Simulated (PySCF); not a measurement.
**FrBr at other levels of theory**

Aim: see what other levels and later steps give for FrBr.

The runs use PySCF 2.14.0; each script names its method and basis.

2 further runs of the same task are left out: 2 that didn't finish.

### Step 1. The system as given

FrBr: 2 atoms, charge 0, spin multiplicity 1.

Bond lengths: Fr1–Br2 3.551 Å.

### Step 2. The run that the others are compared with

Contents of input.py:

```python
from pyscf import gto, dft
from pyscf.geomopt.geometric_solver import optimize

mol = gto.M(
    atom='Fr 0 0 0; Br 0 0 3.551',
    basis='crenbl',
    ecp={'Fr': 'crenbl', 'Br': 'crenbl'},
    charge=0,
    spin=0,
    verbose=4,
)
mf = dft.RKS(mol, xc='hcth407')
mf.kernel()
g = mf.nuc_grad_method()
g.grid_response = True
mol_eq = optimize(g.as_scanner(), maxsteps=30)
print('optimised geometry (angstrom)')
print(mol_eq.tostring('raw'))
print('orbital energies (hartree):', mf.mo_energy[..., max(0, mol.nelec[1]-3):mol.nelec[0]+3].round(4))
```

Started as:

```sh
OMP_NUM_THREADS=1 python input.py
```

The log of the run:

```text
[lines on the frontier levels of each cycle are left out]
PySCF version 2.14.0

[INPUT] verbose = 4
[INPUT] num. atoms = 2
[INPUT] num. electrons = 26
[INPUT] charge = 0
[INPUT] spin (= nelec alpha-beta = 2S) = 0
[INPUT] symmetry False subgroup None
[INPUT] Mole.unit = angstrom
[INPUT] Symbol           X                Y                Z      unit          X                Y                Z       unit  Magmom
[INPUT]  1 Fr     0.000000000000   0.000000000000   0.000000000000 AA    0.000000000000   0.000000000000   0.000000000000 Bohr   0.0
[INPUT]  2 Br     0.000000000000   0.000000000000   3.551000000000 AA    0.000000000000   0.000000000000   6.710417468331 Bohr   0.0

nuclear repulsion = 22.8003698312475
number of shells = 24
number of NR pGTOs = 72
number of NR cGTOs = 72
basis = crenbl
ecp = {'Fr': 'crenbl', 'Br': 'crenbl'}

******** <class 'pyscf.dft.rks.RKS'> ********
method = RKS
initial guess = minao
damping factor = 0
level_shift factor = 0
DIIS = <class 'pyscf.scf.diis.CDIIS'>
diis_start_cycle = 1
diis_space = 8
diis_damp = 0
SCF conv_tol = 1e-09
SCF conv_tol_grad = None
SCF max_cycles = 50
direct_scf = True
direct_scf_tol = 1e-13
XC library pyscf.dft.libxc version 7.0.0
    S. Lehtola, C. Steigemann, M. J.T. Oliveira, and M. A.L. Marques.,  SoftwareX 7, 1–5 (2018)
XC functionals = hcth407
    A. D. Boese and N. C. Handy.,  J. Chem. Phys. 114, 5497 (2001)
radial grids:
    Treutler-Ahlrichs [JCP 102, 346 (1995); DOI:10.1063/1.469408] (M4) radial grids

becke partition: Becke, JCP 88, 2547 (1988); DOI:10.1063/1.454033
pruning grids: <function nwchem_prune>
grids dens level: 3
symmetrized grids: False
atomic radii adjust function: <function treutler_atomic_radii_adjust>
small_rho_cutoff = 0
Set gradient conv threshold to 3.16228e-05
Initial guess from minao.
tot grids = 46664
init E= -150.80263027729
cycle= 1 E= -176.172291268744  delta_E= -25.4  |g|= 0.684  |ddm|= 43.3
cycle= 2 E= -174.160459024064  delta_E= 2.01  |g|= 1.89  |ddm|= 12.9
cycle= 3 E= -176.295246610701  delta_E= -2.13  |g|= 0.215  |ddm|= 12.7
cycle= 4 E= -176.310932234304  delta_E= -0.0157  |g|= 0.0794  |ddm|= 1.94
cycle= 5 E= -176.312557176299  delta_E= -0.00162  |g|= 0.0188  |ddm|= 0.374
cycle= 6 E= -176.312731307177  delta_E= -0.000174  |g|= 0.00377  |ddm|= 0.197
cycle= 7 E= -176.312735397487  delta_E= -4.09e-06  |g|= 0.000555  |ddm|= 0.0286
cycle= 8 E= -176.31273551867  delta_E= -1.21e-07  |g|= 0.000272  |ddm|= 0.00381
cycle= 9 E= -176.312735549318  delta_E= -3.06e-08  |g|= 2.12e-05  |ddm|= 0.00154
cycle= 10 E= -176.312735549668  delta_E= -3.5e-10  |g|= 4.52e-06  |ddm|= 0.000202
Extra cycle  E= -176.312735549663  delta_E= 5.83e-12  |g|= 6.62e-06  |ddm|= 0.000115
converged SCF energy = -176.312735549663
Create scanner for <class 'pyscf.grad.rks.Gradients'>
Create scanner for <class 'pyscf.dft.rks.RKS'>
input.py

Current date and time:

#|     Arguments passed to driver run_optimizer():      |#
logIni                    <dir>
maxiter                   30
----------------------------------------------------------
Custom engine selected.
Bonds will be generated from interatomic distances less than 1.20 times sum of covalent radii
6 internal coordinates being used (instead of 6 Cartesians)
Internal coordinate system (atoms numbered from 1):
Distance 1-2
Translation-X 1-2
Translation-Y 1-2
Translation-Z 1-2
Rotation-A 1-2
Rotation-B 1-2
Rotation-C 1-2
> ===== Optimization Info: ====
> Job type: Energy minimization
> Maximum number of optimization cycles: 30
> Initial / maximum trust radius (Angstrom): 0.100 / 0.300
> Convergence Criteria:
> Will converge when all 5 criteria are reached:
>  |Delta-E| < 1.00e-06
>  RMS-Grad  < 3.00e-04
>  Max-Grad  < 4.50e-04
>  RMS-Disp  < 1.20e-03
>  Max-Disp  < 1.80e-03
> === End Optimization Info ===

Geometry optimization cycle 1
Cartesian coordinates (Angstrom)
 Atom        New coordinates             dX        dY        dZ
  Fr   0.000000   0.000000   0.000000    0.000000  0.000000  0.000000
  Br   0.000000   0.000000   3.551000    0.000000  0.000000  0.000000

WARN: Mole.unit (angstrom) is changed to Bohr

New geometry
   1 Fr     0.000000000000   0.000000000000   0.000000000000 AA    0.000000000000   0.000000000000   0.000000000000 Bohr
   2 Br     0.000000000000   0.000000000000   3.551000000000 AA    0.000000000000   0.000000000000   6.710417468331 Bohr

******** <class 'pyscf.scf.hf.RKS_Scanner'> ********
method = RKS_Scanner
initial guess = minao
damping factor = 0
level_shift factor = 0
DIIS = <class 'pyscf.scf.diis.CDIIS'>
diis_start_cycle = 1
diis_space = 8
diis_damp = 0
SCF conv_tol = 1e-09
SCF conv_tol_grad = None
SCF max_cycles = 50
direct_scf = True
direct_scf_tol = 1e-13
XC library pyscf.dft.libxc version 7.0.0
    S. Lehtola, C. Steigemann, M. J.T. Oliveira, and M. A.L. Marques.,  SoftwareX 7, 1–5 (2018)
XC functionals = hcth407
    A. D. Boese and N. C. Handy.,  J. Chem. Phys. 114, 5497 (2001)
radial grids:
    Treutler-Ahlrichs [JCP 102, 346 (1995); DOI:10.1063/1.469408] (M4) radial grids

becke partition: Becke, JCP 88, 2547 (1988); DOI:10.1063/1.454033
pruning grids: <function nwchem_prune>
grids dens level: 3
symmetrized grids: False
atomic radii adjust function: <function treutler_atomic_radii_adjust>
small_rho_cutoff = 0
Set gradient conv threshold to 3.16228e-05
tot grids = 46664
init E= -176.312735549663
cycle= 1 E= -176.312735549626  delta_E= 3.71e-11  |g|= 1.13e-05  |ddm|= 9.5e-05
Extra cycle  E= -176.312735549519  delta_E= 1.07e-10  |g|= 1.91e-05  |ddm|= 0.000169
converged SCF energy = -176.312735549519

******** <class 'pyscf.grad.rhf.Gradients_Scanner'> for <class 'pyscf.scf.hf.RKS_Scanner'> ********
unit = Eh/Bohr
grid_response = True
--------------- RKS_Scanner gradients ---------------
         x                y                z
0 Fr     0.0000000000    -0.0000000000    -0.0124021328
1 Br    -0.0000000000     0.0000000000     0.0124021328
----------------------------------------------
cycle 1: E = -176.31273555  dE = -176.313  norm(grad) = 0.0175393
Step    0 : Gradient = 1.240e-02/1.240e-02 (rms/max) Energy = -176.3127355495
Hessian Eigenvalues: 1.73307e-02 5.00000e-02 5.00000e-02 ... 5.00000e-02 5.00000e-02 5.00000e-02

Geometry optimization cycle 2
Cartesian coordinates (Angstrom)
 Atom        New coordinates             dX        dY        dZ
  Fr  -0.000000   0.000000   0.100000   -0.000000  0.000000  0.100000
  Br   0.000000  -0.000000   3.451000    0.000000 -0.000000 -0.100000
New geometry
   1 Fr    -0.000000000000   0.000000000000   0.100000000003 AA   -0.000000000000   0.000000000000   0.188972612463 Bohr
   2 Br     0.000000000000  -0.000000000000   3.450999999997 AA    0.000000000000  -0.000000000000   6.521444855868 Bohr

******** <class 'pyscf.scf.hf.RKS_Scanner'> ********
method = RKS_Scanner
initial guess = minao
damping factor = 0
level_shift factor = 0
DIIS = <class 'pyscf.scf.diis.CDIIS'>
diis_start_cycle = 1
diis_space = 8
diis_damp = 0
SCF conv_tol = 1e-09
SCF conv_tol_grad = None
SCF max_cycles = 50
direct_scf = True
direct_scf_tol = 1e-13
XC library pyscf.dft.libxc version 7.0.0
    S. Lehtola, C. Steigemann, M. J.T. Oliveira, and M. A.L. Marques.,  SoftwareX 7, 1–5 (2018)
XC functionals = hcth407
    A. D. Boese and N. C. Handy.,  J. Chem. Phys. 114, 5497 (2001)
radial grids:
    Treutler-Ahlrichs [JCP 102, 346 (1995); DOI:10.1063/1.469408] (M4) radial grids

becke partition: Becke, JCP 88, 2547 (1988); DOI:10.1063/1.454033
pruning grids: <function nwchem_prune>
grids dens level: 3
symmetrized grids: False
atomic radii adjust function: <function treutler_atomic_radii_adjust>
small_rho_cutoff = 0
Set gradient conv threshold to 3.16228e-05
tot grids = 46664
init E= -176.325324593941
cycle= 1 E= -176.315988803334  delta_E= 0.00934  |g|= 0.031  |ddm|= 0.346
cycle= 2 E= -176.315552651941  delta_E= 0.000436  |g|= 0.0461  |ddm|= 0.36
cycle= 3 E= -176.316455779958  delta_E= -0.000903  |g|= 0.00408  |ddm|= 0.223
cycle= 4 E= -176.316459420488  delta_E= -3.64e-06  |g|= 0.00122  |ddm|= 0.00937
cycle= 5 E= -176.316460050494  delta_E= -6.3e-07  |g|= 0.000126  |ddm|= 0.00967
cycle= 6 E= -176.316460054074  delta_E= -3.58e-09  |g|= 4.06e-05  |ddm|= 0.000632
cycle= 7 E= -176.31646005479  delta_E= -7.15e-10  |g|= 4.2e-06  |ddm|= 0.000523
Extra cycle  E= -176.316460054788  delta_E= 1.73e-12  |g|= 4.52e-06  |ddm|= 3.75e-05
converged SCF energy = -176.316460054788

******** <class 'pyscf.grad.rhf.Gradients_Scanner'> for <class 'pyscf.scf.hf.RKS_Scanner'> ********
unit = Eh/Bohr
grid_response = True
--------------- RKS_Scanner gradients ---------------
         x                y                z
0 Fr     0.0000000000    -0.0000000000    -0.0066428780
1 Br    -0.0000000000     0.0000000000     0.0066428780
----------------------------------------------
cycle 2: E = -176.316460055  dE = -0.00372451  norm(grad) = 0.00939445
Step    1 : Displace = 1.000e-01/1.000e-01 (rms/max) Trust = 1.000e-01 (=) Grad = 6.643e-03/6.643e-03 (rms/max) E (change) = -176.3164600548 (-3.725e-03) Quality = 1.080
Hessian Eigenvalues: 1.52383e-02 5.00000e-02 5.00000e-02 ... 5.00000e-02 5.00000e-02 5.00000e-02

Geometry optimization cycle 3
Cartesian coordinates (Angstrom)
 Atom        New coordinates             dX        dY        dZ
  Fr  -0.000000   0.000000   0.215343   -0.000000  0.000000  0.115343
  Br   0.000000  -0.000000   3.335657    0.000000 -0.000000 -0.115343
New geometry
   1 Fr    -0.000000000000   0.000000000000   0.215342667515 AA   -0.000000000000   0.000000000000   0.406938664536 Bohr
   2 Br     0.000000000000  -0.000000000000   3.335657332485 AA    0.000000000000  -0.000000000000   6.303478803794 Bohr

******** <class 'pyscf.scf.hf.RKS_Scanner'> ********
method = RKS_Scanner
initial guess = minao
damping factor = 0
level_shift factor = 0
DIIS = <class 'pyscf.scf.diis.CDIIS'>
diis_start_cycle = 1
diis_space = 8
diis_damp = 0
SCF conv_tol = 1e-09
SCF conv_tol_grad = None
SCF max_cycles = 50
direct_scf = True
direct_scf_tol = 1e-13
XC library pyscf.dft.libxc version 7.0.0
    S. Lehtola, C. Steigemann, M. J.T. Oliveira, and M. A.L. Marques.,  SoftwareX 7, 1–5 (2018)
XC functionals = hcth407
    A. D. Boese and N. C. Handy.,  J. Chem. Phys. 114, 5497 (2001)
radial grids:
    Treutler-Ahlrichs [JCP 102, 346 (1995); DOI:10.1063/1.469408] (M4) radial grids

becke partition: Becke, JCP 88, 2547 (1988); DOI:10.1063/1.454033
pruning grids: <function nwchem_prune>
grids dens level: 3
symmetrized grids: False
atomic radii adjust function: <function treutler_atomic_radii_adjust>
small_rho_cutoff = 0
Set gradient conv threshold to 3.16228e-05
tot grids = 46664
init E= -176.328694024134
cycle= 1 E= -176.315536172027  delta_E= 0.0132  |g|= 0.0369  |ddm|= 0.424
cycle= 2 E= -176.315028617184  delta_E= 0.000508  |g|= 0.0531  |ddm|= 0.452
cycle= 3 E= -176.316187225968  delta_E= -0.00116  |g|= 0.00422  |ddm|= 0.256
cycle= 4 E= -176.316191197823  delta_E= -3.97e-06  |g|= 0.00123  |ddm|= 0.0108
cycle= 5 E= -176.316191762317  delta_E= -5.64e-07  |g|= 0.000141  |ddm|= 0.0099
cycle= 6 E= -176.316191767516  delta_E= -5.2e-09  |g|= 4.79e-05  |ddm|= 0.000642
cycle= 7 E= -176.316191768445  delta_E= -9.29e-10  |g|= 3.94e-06  |ddm|= 0.000532
Extra cycle  E= -176.316191768447  delta_E= -1.71e-12  |g|= 2.56e-06  |ddm|= 3.19e-05
converged SCF energy = -176.316191768447

******** <class 'pyscf.grad.rhf.Gradients_Scanner'> for <class 'pyscf.scf.hf.RKS_Scanner'> ********
unit = Eh/Bohr
grid_response = True
--------------- RKS_Scanner gradients ---------------
         x                y                z
0 Fr    -0.0000000000     0.0000000000     0.0092996832
1 Br     0.0000000000    -0.0000000000    -0.0092996832
----------------------------------------------
cycle 3: E = -176.316191768  dE = 0.000268286  norm(grad) = 0.0131517
Step    2 : Displace = 1.153e-01/1.153e-01 (rms/max) Trust = 1.414e-01 (+) Grad = 9.300e-03/9.300e-03 (rms/max) E (change) = -176.3161917684 (+2.683e-04) Quality = -0.185
Hessian Eigenvalues: 3.65712e-02 5.00000e-02 5.00000e-02 ... 5.00000e-02 5.00000e-02 5.00000e-02

Geometry optimization cycle 4
Cartesian coordinates (Angstrom)
 Atom        New coordinates             dX        dY        dZ
  Fr  -0.000000   0.000000   0.157671    0.000000 -0.000000 -0.057671
  Br   0.000000  -0.000000   3.393329   -0.000000  0.000000  0.057671
New geometry
   1 Fr    -0.000000000000   0.000000000000   0.157671333759 AA   -0.000000000000   0.000000000000   0.297955638499 Bohr
   2 Br     0.000000000000  -0.000000000000   3.393328666241 AA    0.000000000000  -0.000000000000   6.412461829831 Bohr

******** <class 'pyscf.scf.hf.RKS_Scanner'> ********
method = RKS_Scanner
initial guess = minao
damping factor = 0
level_shift factor = 0
DIIS = <class 'pyscf.scf.diis.CDIIS'>
diis_start_cycle = 1
diis_space = 8
diis_damp = 0
SCF conv_tol = 1e-09
SCF conv_tol_grad = None
SCF max_cycles = 50
direct_scf = True
direct_scf_tol = 1e-13
XC library pyscf.dft.libxc version 7.0.0
    S. Lehtola, C. Steigemann, M. J.T. Oliveira, and M. A.L. Marques.,  SoftwareX 7, 1–5 (2018)
XC functionals = hcth407
    A. D. Boese and N. C. Handy.,  J. Chem. Phys. 114, 5497 (2001)
radial grids:
    Treutler-Ahlrichs [JCP 102, 346 (1995); DOI:10.1063/1.469408] (M4) radial grids

becke partition: Becke, JCP 88, 2547 (1988); DOI:10.1063/1.454033
pruning grids: <function nwchem_prune>
grids dens level: 3
symmetrized grids: False
atomic radii adjust function: <function treutler_atomic_radii_adjust>
small_rho_cutoff = 0
Set gradient conv threshold to 3.16228e-05
tot grids = 46664
init E= -176.313178824759
cycle= 1 E= -176.317007057158  delta_E= -0.00383  |g|= 0.0179  |ddm|= 0.226
cycle= 2 E= -176.316829951897  delta_E= 0.000177  |g|= 0.028  |ddm|= 0.275
cycle= 3 E= -176.31717225184  delta_E= -0.000342  |g|= 0.00213  |ddm|= 0.158
cycle= 4 E= -176.317173316832  delta_E= -1.06e-06  |g|= 0.000579  |ddm|= 0.00755
cycle= 5 E= -176.317173437653  delta_E= -1.21e-07  |g|= 9.24e-05  |ddm|= 0.00459
cycle= 6 E= -176.317173440396  delta_E= -2.74e-09  |g|= 2.26e-05  |ddm|= 0.000501
cycle= 7 E= -176.317173440619  delta_E= -2.23e-10  |g|= 2.75e-06  |ddm|= 0.000274
Extra cycle  E= -176.31717344062  delta_E= -4.55e-13  |g|= 1.71e-06  |ddm|= 1.25e-05
converged SCF energy = -176.31717344062

******** <class 'pyscf.grad.rhf.Gradients_Scanner'> for <class 'pyscf.scf.hf.RKS_Scanner'> ********
unit = Eh/Bohr
grid_response = True
--------------- RKS_Scanner gradients ---------------
         x                y                z
0 Fr    -0.0000000000     0.0000000000    -0.0002441594
1 Br     0.0000000000    -0.0000000000     0.0002441594
----------------------------------------------
cycle 4: E = -176.317173441  dE = -0.000981672  norm(grad) = 0.000345294
Step    3 : Displace = 5.767e-02/5.767e-02 (rms/max) Trust = 5.767e-02 (-) Grad = 2.442e-04/2.442e-04 (rms/max) E (change) = -176.3171734406 (-9.817e-04) Quality = 0.848
Hessian Eigenvalues: 4.37859e-02 5.00000e-02 5.00000e-02 ... 5.00000e-02 5.00000e-02 5.00000e-02

Geometry optimization cycle 5
Cartesian coordinates (Angstrom)
 Atom        New coordinates             dX        dY        dZ
  Fr   0.000000  -0.000000   0.159147    0.000000 -0.000000  0.001475
  Br  -0.000000   0.000000   3.391853   -0.000000  0.000000 -0.001475
New geometry
   1 Fr     0.000000000000  -0.000000000000   0.159146735092 AA    0.000000000000  -0.000000000000   0.300743742942 Bohr
   2 Br    -0.000000000000   0.000000000000   3.391853264908 AA   -0.000000000000   0.000000000000   6.409673725388 Bohr

******** <class 'pyscf.scf.hf.RKS_Scanner'> ********
method = RKS_Scanner
initial guess = minao
damping factor = 0
level_shift factor = 0
DIIS = <class 'pyscf.scf.diis.CDIIS'>
diis_start_cycle = 1
diis_space = 8
diis_damp = 0
SCF conv_tol = 1e-09
SCF conv_tol_grad = None
SCF max_cycles = 50
direct_scf = True
direct_scf_tol = 1e-13
XC library pyscf.dft.libxc version 7.0.0
    S. Lehtola, C. Steigemann, M. J.T. Oliveira, and M. A.L. Marques.,  SoftwareX 7, 1–5 (2018)
XC functionals = hcth407
    A. D. Boese and N. C. Handy.,  J. Chem. Phys. 114, 5497 (2001)
radial grids:
    Treutler-Ahlrichs [JCP 102, 346 (1995); DOI:10.1063/1.469408] (M4) radial grids

becke partition: Becke, JCP 88, 2547 (1988); DOI:10.1063/1.454033
pruning grids: <function nwchem_prune>
grids dens level: 3
symmetrized grids: False
atomic radii adjust function: <function treutler_atomic_radii_adjust>
small_rho_cutoff = 0
Set gradient conv threshold to 3.16228e-05
tot grids = 46664
init E= -176.3172968308
cycle= 1 E= -176.317172086345  delta_E= 0.000125  |g|= 0.000465  |ddm|= 0.00565
cycle= 2 E= -176.317171980547  delta_E= 1.06e-07  |g|= 0.000707  |ddm|= 0.00641
cycle= 3 E= -176.317172194202  delta_E= -2.14e-07  |g|= 5.62e-05  |ddm|= 0.00374
cycle= 4 E= -176.317172194911  delta_E= -7.09e-10  |g|= 1.58e-05  |ddm|= 0.000154
Extra cycle  E= -176.317172194816  delta_E= 9.48e-11  |g|= 2.17e-05  |ddm|= 0.000256
converged SCF energy = -176.317172194816

******** <class 'pyscf.grad.rhf.Gradients_Scanner'> for <class 'pyscf.scf.hf.RKS_Scanner'> ********
unit = Eh/Bohr
grid_response = True
--------------- RKS_Scanner gradients ---------------
         x                y                z
0 Fr    -0.0000000000     0.0000000000    -0.0000478506
1 Br     0.0000000000    -0.0000000000     0.0000478506
----------------------------------------------
cycle 5: E = -176.317172195  dE = 1.2458e-06  norm(grad) = 6.7671e-05
Step    4 : Displace = 1.475e-03/1.475e-03 (rms/max) Trust = 8.156e-02 (+) Grad = 4.785e-05/4.785e-05 (rms/max) E (change) = -176.3171721948 (+1.246e-06) Quality = -1.830
Rejecting step - quality is lower than -1.0
Hessian Eigenvalues: 4.37859e-02 5.00000e-02 5.00000e-02 ... 5.00000e-02 5.00000e-02 5.00000e-02

Geometry optimization cycle 6
Cartesian coordinates (Angstrom)
 Atom        New coordinates             dX        dY        dZ
  Fr   0.000000   0.000000   0.158409   -0.000000  0.000000 -0.000738
  Br  -0.000000  -0.000000   3.392591    0.000000 -0.000000  0.000738
New geometry
   1 Fr     0.000000000000   0.000000000000   0.158409034425 AA    0.000000000000   0.000000000000   0.299349690721 Bohr
   2 Br    -0.000000000000  -0.000000000000   3.392590965575 AA   -0.000000000000  -0.000000000000   6.411067777610 Bohr

******** <class 'pyscf.scf.hf.RKS_Scanner'> ********
method = RKS_Scanner
initial guess = minao
damping factor = 0
level_shift factor = 0
DIIS = <class 'pyscf.scf.diis.CDIIS'>
diis_start_cycle = 1
diis_space = 8
diis_damp = 0
SCF conv_tol = 1e-09
SCF conv_tol_grad = None
SCF max_cycles = 50
direct_scf = True
direct_scf_tol = 1e-13
XC library pyscf.dft.libxc version 7.0.0
    S. Lehtola, C. Steigemann, M. J.T. Oliveira, and M. A.L. Marques.,  SoftwareX 7, 1–5 (2018)
XC functionals = hcth407
    A. D. Boese and N. C. Handy.,  J. Chem. Phys. 114, 5497 (2001)
radial grids:
    Treutler-Ahlrichs [JCP 102, 346 (1995); DOI:10.1063/1.469408] (M4) radial grids

becke partition: Becke, JCP 88, 2547 (1988); DOI:10.1063/1.454033
pruning grids: <function nwchem_prune>
grids dens level: 3
symmetrized grids: False
atomic radii adjust function: <function treutler_atomic_radii_adjust>
small_rho_cutoff = 0
Set gradient conv threshold to 3.16228e-05
tot grids = 46664
init E= -176.317110981323
cycle= 1 E= -176.317172922635  delta_E= -6.19e-05  |g|= 0.000258  |ddm|= 0.00303
cycle= 2 E= -176.31717288728  delta_E= 3.54e-08  |g|= 0.0004  |ddm|= 0.00365
cycle= 3 E= -176.31717295589  delta_E= -6.86e-08  |g|= 2.76e-05  |ddm|= 0.00212
cycle= 4 E= -176.317172956077  delta_E= -1.87e-10  |g|= 7.62e-06  |ddm|= 8.64e-05
Extra cycle  E= -176.317172956056  delta_E= 2.08e-11  |g|= 1.03e-05  |ddm|= 0.000122
converged SCF energy = -176.317172956056

******** <class 'pyscf.grad.rhf.Gradients_Scanner'> for <class 'pyscf.scf.hf.RKS_Scanner'> ********
unit = Eh/Bohr
grid_response = True
--------------- RKS_Scanner gradients ---------------
         x                y                z
0 Fr    -0.0000000000    -0.0000000000    -0.0001456515
1 Br     0.0000000000     0.0000000000     0.0001456515
----------------------------------------------
cycle 6: E = -176.317172956  dE = -7.6124e-07  norm(grad) = 0.000205982
Step    5 : Displace = 7.377e-04/7.377e-04 (rms/max) Trust = 7.377e-04 (x) Grad = 1.457e-04/1.457e-04 (rms/max) E (change) = -176.3171729561 (+4.846e-07) Quality = -0.949
Hessian Eigenvalues: 4.37859e-02 5.00000e-02 5.00000e-02 ... 5.00000e-02 5.00000e-02 5.00000e-02
Converged! =D

    #| If this code has benefited your research, please support us by citing: |#
    #| Wang, L.-P.; Song, C.C. (2016) "Geometry optimization made simple with |#
    #| translation and rotation coordinates", J. Chem, Phys. 144, 214108.     |#
    #|                                     |#
optimised geometry (angstrom)
Fr          0.00000000        0.00000000        0.15840903
Br         -0.00000000       -0.00000000        3.39259097
orbital energies (hartree): [-0.1618 -0.1516 -0.1516 -0.0883 -0.0327 -0.0327]
```

It took 18 s on 1 thread of Arm Neoverse V2, shared host; peak memory 0.45 GiB.

It gives: at the starting geometry E(SCF) = -176.312736 Eh, 10 cycles, optimised bond 3.234 Å in 6 steps; the optimisation lowers the energy by 0.121 eV.

Step by step: (the energy doesn't fall at every step)

| step | energy from step 1 (hartree) |
| --- | --- |
| 1 | 0.000000 |
| 2 | -0.003725 |
| 3 | -0.003456 |
| 4 | -0.004438 |
| 5 | -0.004437 |
| 6 | -0.004437 |

The bond:

| bond | before (Å) | after (Å) | change (Å) |
| --- | --- | --- | --- |
| Fr1–Br2 | 3.551 | 3.234 | -0.317 |

(Continued in part 2 of 3.)
